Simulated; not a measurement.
# Sc5Te: properties of a relaxed candidate, part 4 of 4

Aim: for this structure of Sc5Te, see whether it has a gap, which orbitals make up the states near it and how charge is shared, tighten the relaxation, test it by its phonons and repeat the electronic structure at other levels of theory.

DFT PBE, scalar-relativistic, plane waves, PAW. The steps go on from the part before.

**8. The same geometry with PBEsol**

The input, input.yaml:

```yaml
crystal:
  lattice:
    - [3.786800736, 0.0, 0.0]
    - [0.0, 3.786800736, 0.0]
    - [0.0, 0.0, 10.042133452]
  atoms:
    - { symbol: Sc, position: [0.5, 0.5, 0.3329780522] }
    - { symbol: Sc, position: [0.5, 0.5, 0.6670219478] }
    - { symbol: Sc, position: [0.0, 0.0, 0.1576156147] }
    - { symbol: Sc, position: [0.0, 0.0, 0.8423843853] }
    - { symbol: Sc, position: [0.0, 0.0, 0.5] }
    - { symbol: Te, position: [0.5, 0.5, 0.0] }
basis:
  ecutwfc: 420
kpoints:
  mp_grid: { grid: [10, 10, 4] }
  band_path:
    path:
      - [[0.0, 0.0, 0.0], [0.0, 0.5, 0.0], [0.5, 0.5, 0.0], [0.0, 0.0, 0.0], [0.0, 0.0, 0.5], [0.0, 0.5, 0.5], [0.5, 0.5, 0.5], [0.0, 0.0, 0.5]]
      - [[0.0, 0.5, 0.0], [0.0, 0.5, 0.5]]
      - [[0.5, 0.5, 0.0], [0.5, 0.5, 0.5]]
    npoints: 14
hamiltonian:
  xc: pbesol
scf:
  occupations: { method: gaussian, width: 0.1 }
  n_extra_bands: 15
output:
  forces: true
  stress: true
  eigenvalues: true
  populations: true
  dos: { projected: true, de: 0.02, nscf_kmesh: { grid: [12, 12, 5] } }
  bader: true
```

The run is started by

```console
> dft run input.yaml --threads 1 --pin off --max-ram 2560MiB --backend cpu --events-out ev --progress --plain --runs-dir out
```

Output:

```text
Warning: RAYON_NUM_THREADS=1 ignored (pool sized by the plan → 1); use --threads N
scf.n_extra_bands = 15 over 36 filled bands (N_el = 71.0): the run solves 51 bands
Engine: dft, aarch64-unknown-linux-gnu
Pseudopotentials: kind: paw
Pseudopotential: Sc, paw, valence charge 11, recommended cutoff 420 eV (normal), Sc.paw
Pseudopotential: Te, paw, valence charge 16, recommended cutoff 420 eV (normal), Te.paw
Functional definition: PBEsol
  exchange = pbesol_x
  correlation = pbesol_c
Crystal: 6 atoms, lattice volume = 144.003 Å³
Basis set: ecut = 420 eV, 2777 PW (Γ), exchange–correlation on 54×54×144 points (8 copies of the dense FFT grid, shifted against one another)
Bands: 51, of which v1, the nominal top of the filled ones, is band 36 counted from 1 (35 counted from 0)
Symmetry: 16 space group operations
Space group: P4/mmm (ITA 123), of the structure as read, at distance tolerance 5.2e-5 Å
k-points: 63 of 400
Non-local potential: Sc, projectors of the file, l = 0: 3, l = 1: 2, l = 2: 3, l = 3: 1
Non-local potential: Te, projectors of the file, l = 0: 2, l = 1: 2, l = 2: 2, l = 3: 2
PAW form: soft (Blöchl's): semilocal exchange-correlation on the pseudo side does not see the compensation charge
PAW frozen core: Sc, regenerated for the run's functional, and the local potential with it (the file was generated under x = pbe(κ = 0.804, μ = 0.2195149727645171), c = pbe(β = 0.06672455060314922))
PAW frozen core: Te, regenerated for the run's functional, and the local potential with it (the file was generated under x = pbe(κ = 0.804, μ = 0.2195149727645171), c = pbe(β = 0.06672455060314922))
PAW one-centre angular grid: Sc, 590 points (default); XC on 64 Gauss nodes
PAW one-centre angular grid: Te, 590 points (default); XC on 64 Gauss nodes
Initial density: superposition of atomic densities (neutral atoms: chi_scale 0, normalization atom), corrected by the library's trained network
Initial wavefunctions: pseudopotential atomic-orbital guess
Functional: x = pbesol(κ = 0.804, μ = 0.12345679012345678), c = pbesol(β = 0.046)
SCF iter   1: F=—  HF=-17460.558134 eV  |F-HF|=—  |Δ(HF+E_count)|=         —  Δρ=7.00e-3  dr2=1.75e-1  ethr=1.77e-3  ⟨swp⟩=6.2  Hψ=13297  notcnv=0
preconditioner: auto → Kerker (q_TF=auto, 2.425 Å⁻¹)  [metal: Δε(μ)=0.001 eV  Ē_g=4.784 eV  σ=0.100 eV  W_gap=0.01  n_scr=30 (ndim 8)  ℏωp=14.2 eV  f_vac=0.000  D(μ)=8.20/eV (n_scr^D=74)]
SCF iter   2: F=—  HF=-17460.538412 eV  |F-HF|=—  |Δ(HF+E_count)|=   1.97e-2  Δρ=3.42e-3  dr2=4.05e-2  ethr=2.46e-4  ⟨swp⟩=2.0  Hψ=4087  notcnv=0  defer=336
SCF iter   3: F=—  HF=-17460.533633 eV  |F-HF|=—  |Δ(HF+E_count)|=   4.78e-3  Δρ=7.69e-4  dr2=2.84e-3  ethr=5.71e-5  ⟨swp⟩=2.0  Hψ=3123  notcnv=0  defer=336
SCF iter   4: F=—  HF=-17460.533508 eV  |F-HF|=—  |Δ(HF+E_count)|=   1.25e-4  Δρ=3.06e-4  dr2=2.12e-4  ethr=3.99e-6  ⟨swp⟩=1.9  Hψ=3011  notcnv=0  defer=336
SCF iter   5: F=—  HF=-17460.533469 eV  |F-HF|=—  |Δ(HF+E_count)|=   3.86e-5  Δρ=9.08e-5  dr2=5.74e-5  ethr=2.99e-7  ⟨swp⟩=2.0  Hψ=4650  notcnv=0  defer=336
SCF iter   6: F=—  HF=-17460.533431 eV  |F-HF|=—  |Δ(HF+E_count)|=   3.76e-5  Δρ=2.76e-5  dr2=5.45e-6  ethr=8.08e-8  ⟨swp⟩=1.0  Hψ=2905  notcnv=0  defer=390
SCF iter   7: F=—  HF=-17460.533431 eV  |F-HF|=—  |Δ(HF+E_count)|=   6.04e-7  Δρ=5.19e-6  dr2=2.88e-7  ethr=7.68e-9  ⟨swp⟩=2.0  Hψ=4503  notcnv=0  defer=391
SCF iter   8: F=-17460.533431 eV  HF=-17460.533431 eV  |F-HF|=5.02e-8  |Δ(HF+E_count)|=   3.09e-8  Δρ=1.91e-6  dr2=5.33e-8  ethr=1.41e-10  ⟨swp⟩=10.2  Hψ=13263  notcnv=0
SCF 1 converged in 8 iterations: F = -17460.533431 eV  dr2 = 5.33e-8
NSCF: frozen V_eff on 129 k-points
NSCF: frozen V_eff on 84 k-points
SCF converged after 8 iterations
Free energy (F): -17460.533431 eV
Harris-Foulkes:  -17460.533431 eV  (|F-HF|=5.02e-8)
Internal energy: -17460.488635 eV  (E = F + TS)
E sigma→0 (E₀):  -17460.511033 eV
Entropy (-TS):   -0.044795 eV (-7.466 meV/atom)
Fermi energy:    10.481414 eV
--- Per-component energies (eV) ---
  E_band       = -1032.875625
  E_kinetic    = 1483.594259
  E_local      = -5343.600041  (includes V_loc(G=0)·N_el)
  E_nonlocal   = 113.764150
  E_hartree    = 2210.850778
  E_xc         = -640.047362
  E_vxc        = -746.946868  (∫ρ·V_xc dr)
  E_paw        = -9245.783432  (= ΣΔE_a)
  E_vpaw       = -961.387117  (= ΣTr[D̂ρ^β])
  E_aug_tail   = -0.000139  (compensation charges beyond the density's cutoff)
  E_ewald      = -6040.286790
  E_core_change = 1.019940  (= ΣΔE_core)
  E_smearing   = -0.044795  (= −TS)
  E_closure    = 0.000000  (closes the sum)
  Σ components = -17460.533431   (vs F -17460.533431, Δ=0.00e0)
--- Forces (eV/Å), atoms counted from 1 ---
  atom   1  Sc     0.00000000     0.00000000    -0.00720678
  atom   2  Sc     0.00000000     0.00000000     0.00720678
  atom   3  Sc     0.00000000     0.00000000    -0.06543563
  atom   4  Sc     0.00000000     0.00000000     0.06543563
  atom   5  Sc     0.00000000     0.00000000     0.00000000
  atom   6  Te     0.00000000     0.00000000     0.00000000
  max |Σ_I F_I| component: 2.21e-29 eV/Å
--- Stress (GPa, compression-positive) ---
       -2.541939       0.000000       0.000000
        0.000000      -2.541939       0.000000
        0.000000       0.000000      -2.623486
  P = ⅓ Tr σ = -2.5691 GPa (-25.691 kbar)
--- Band table (eV; the first three rows and the last of 63) ---
  k-point 0: bands = ["-39.0438", "-39.0278", "-38.8758", "-38.7939", "-38.7787", "-27.0657", "-27.0633", "-27.0633", "-27.0432", "-27.0410", "-17.8095", "-17.8095", "-17.7944", "-17.7880", "-17.7880", "-17.6494", "-17.6295", "-17.6295", "-17.6239", "-17.5966", "-17.4577", "-17.4577", "-17.4330", "-17.3908", "-17.3908", "-2.3609", "4.8455", "5.9312", "8.2404", "8.2404", "8.3648", "9.1938", "9.2211", "9.6983", "10.0473", "10.4101", "11.6237", "11.7321", "11.7321", "11.9854", "11.9854", "12.0354", "12.0932", "12.1776", "12.1776", "12.2344", "12.5159", "13.0914", "13.0914", "13.1649", "13.2714"]
  k-point 1: bands = ["-39.0436", "-39.0280", "-38.8758", "-38.7939", "-38.7786", "-27.0657", "-27.0633", "-27.0633", "-27.0432", "-27.0410", "-17.8079", "-17.8079", "-17.7940", "-17.7900", "-17.7900", "-17.6629", "-17.6290", "-17.6290", "-17.6239", "-17.5776", "-17.4581", "-17.4581", "-17.4390", "-17.3906", "-17.3906", "-2.3604", "4.7461", "6.1979", "7.9663", "8.2403", "8.2403", "9.2797", "9.3112", "9.7923", "9.7941", "10.7119", "11.6434", "11.7696", "11.7696", "12.0088", "12.0088", "12.0258", "12.0333", "12.1293", "12.1293", "12.1559", "12.5906", "12.8970", "12.8970", "13.1728", "13.2623"]
  k-point 2: bands = ["-39.0434", "-39.0283", "-38.8757", "-38.7940", "-38.7786", "-27.0657", "-27.0633", "-27.0633", "-27.0432", "-27.0410", "-17.8058", "-17.8058", "-17.7935", "-17.7925", "-17.7925", "-17.6724", "-17.6284", "-17.6284", "-17.6239", "-17.5618", "-17.4585", "-17.4585", "-17.4458", "-17.3904", "-17.3904", "-2.3599", "4.6677", "6.5345", "7.5458", "8.2403", "8.2403", "9.3876", "9.3936", "9.5752", "9.8491", "10.9716", "11.6681", "11.8040", "11.8261", "11.8261", "11.9643", "12.0105", "12.0105", "12.0864", "12.0864", "12.3141", "12.6580", "12.7672", "12.7672", "13.1222", "13.3402"]
  k-point 62: bands = ["-39.0347", "-39.0192", "-38.8478", "-38.7979", "-38.7907", "-27.0655", "-27.0655", "-27.0610", "-27.0477", "-27.0280", "-17.8656", "-17.8656", "-17.8575", "-17.8575", "-17.7707", "-17.6979", "-17.6979", "-17.6137", "-17.6029", "-17.5393", "-17.5205", "-17.4898", "-17.4898", "-17.3868", "-17.3868", "-0.9967", "5.3011", "5.3011", "6.3568", "9.1283", "9.2546", "9.5051", "10.1942", "10.1942", "10.3007", "10.3007", "10.5082", "10.5082", "10.9952", "10.9952", "11.0447", "11.1602", "12.4177", "12.4177", "12.9627", "13.0041", "13.1709", "13.2669", "13.4265", "13.4686", "13.5077"]
--- Löwdin populations: 6 sites ---
  site symbol       q [e]
     0     Sc     10.8043
     1     Sc     10.8043
     2     Sc     10.7718
     3     Sc     10.7718
     4     Sc     10.8091
     5     Te     16.2698
  spilling = 0.010829 (of n_electrons = 71.000000)
--- Bader charges: 6 sites ---
  site symbol  charge [e]  shift [e] shared [e]
     0     Sc      0.2121     0.0000     0.1955
     1     Sc      0.2124     0.0000     0.1958
     2     Sc      0.4053     0.0002     0.3834
     3     Sc      0.4053     0.0002     0.3834
     4     Sc      0.3487     0.0000     0.3485
     5     Te     -1.5043     0.0004    -1.5066
  maxima off the nuclei: 4, with 0.0795 electrons
  on the straight line to a nucleus their density falls by 8.1e-5 of itself; PAW files or a low cutoff
  can make one that falls by little (a run on other files and one at a higher cutoff tell): if they did, read the shared
  charge, to which what the maxima have on the atom's side is counted
  estimated error of the sums over rays = 7.3e-4 e
```

Wall time 2.1 min (1 thread of Arm Neoverse V1, shared host); peak memory 0.8 GiB.

Per atom:

```
atom  Löwdin electrons
 Sc1             10.80
 Sc2             10.80
 Sc3             10.77
 Sc4             10.77
 Sc5             10.81
 Te6             16.27
```

The Löwdin counts miss 0.77 of the 71 electrons, which the atomic orbitals do not span, so they are no charges.

From bands.tsv, the levels nearest the Fermi level at the path's corners, in eV from the Fermi level:

| point | band 32 | band 33 | band 34 | band 35 | band 36 | band 37 | band 38 | band 39 |
| --- | --- | --- | --- | --- | --- | --- | --- | --- |
| Γ | -1.29 | -1.26 | -0.78 | -0.43 | -0.07 | 1.14 | 1.25 | 1.25 |
| X | -1.70 | -1.49 | -0.51 | 0.16 | 0.34 | 0.38 | 0.47 | 0.56 |
| M | -0.43 | -0.24 | -0.24 | -0.14 | -0.14 | -0.03 | -0.03 | 0.12 |
| Γ | -1.29 | -1.26 | -0.78 | -0.43 | -0.07 | 1.14 | 1.25 | 1.25 |
| Z | -1.09 | -1.09 | -0.91 | -0.63 | 0.49 | 1.19 | 1.32 | 1.34 |
| R | -1.82 | -1.62 | -0.34 | 0.11 | 0.17 | 0.17 | 0.44 | 0.51 |
| A | -0.98 | -0.29 | -0.29 | -0.18 | -0.18 | 0.03 | 0.03 | 0.51 |
| Z | -1.09 | -1.09 | -0.91 | -0.63 | 0.49 | 1.19 | 1.32 | 1.34 |
| X | -1.70 | -1.49 | -0.51 | 0.16 | 0.34 | 0.38 | 0.47 | 0.56 |
| R | -1.82 | -1.62 | -0.34 | 0.11 | 0.17 | 0.17 | 0.44 | 0.51 |
| M | -0.43 | -0.24 | -0.24 | -0.14 | -0.14 | -0.03 | -0.03 | 0.12 |
| A | -0.98 | -0.29 | -0.29 | -0.18 | -0.18 | 0.03 | 0.03 | 0.51 |

Counts of states by energy window (eV from the Fermi level), total and by projection:

```csv
from,to,total,Sc 4s,Sc 3d,Te 5p
-6,-5,1.79,0.39,0.19,1.16
-5,-4,2.53,0.49,0.36,1.58
-4,-3,1.40,0.46,0.24,0.64
-3,-2,2.31,0.84,0.58,0.81
-2,-1,3.80,1.23,2.28,0.13
-1,0,7.01,0.52,5.76,0.14
0,1,9.65,0.26,8.62,0.05
1,2,7.88,0.21,7.00,0.13
```

The solved bands begin to run out at 2.7 eV, so nothing above is shown.

Below -6 eV lie 52 or so more states.

**9. The levels side by side**

```
 level  gap (eV)  pressure (GPa)  CPU time  against the first
   PBE      0.00             0.0   2.2 min                × 1
PBEsol      0.00            -2.6   2.1 min             × 0.97
```

All at the geometry relaxed with the first.

**10. Outcome**

This closing draws on all 4 parts.

| quantity | value |
| --- | --- |
| gap | none (metal) |
| states at the Fermi level | 10.07 per eV per cell |
| gap (PBEsol) | none (metal) |
| states at the Fermi level (PBEsol) | 10.30 per eV per cell |

**Reading.** Bands cross the Fermi level: a metal at this level of theory. Of the projected weight within 0.25 eV of the Fermi level, the largest part is Sc 3d (96 %). All levels find a metal. At this fixed cell PBEsol gives -2.6 GPa, so it would relax to a smaller volume. These runs have no spin-orbit coupling; with Te it would split and shift bands.
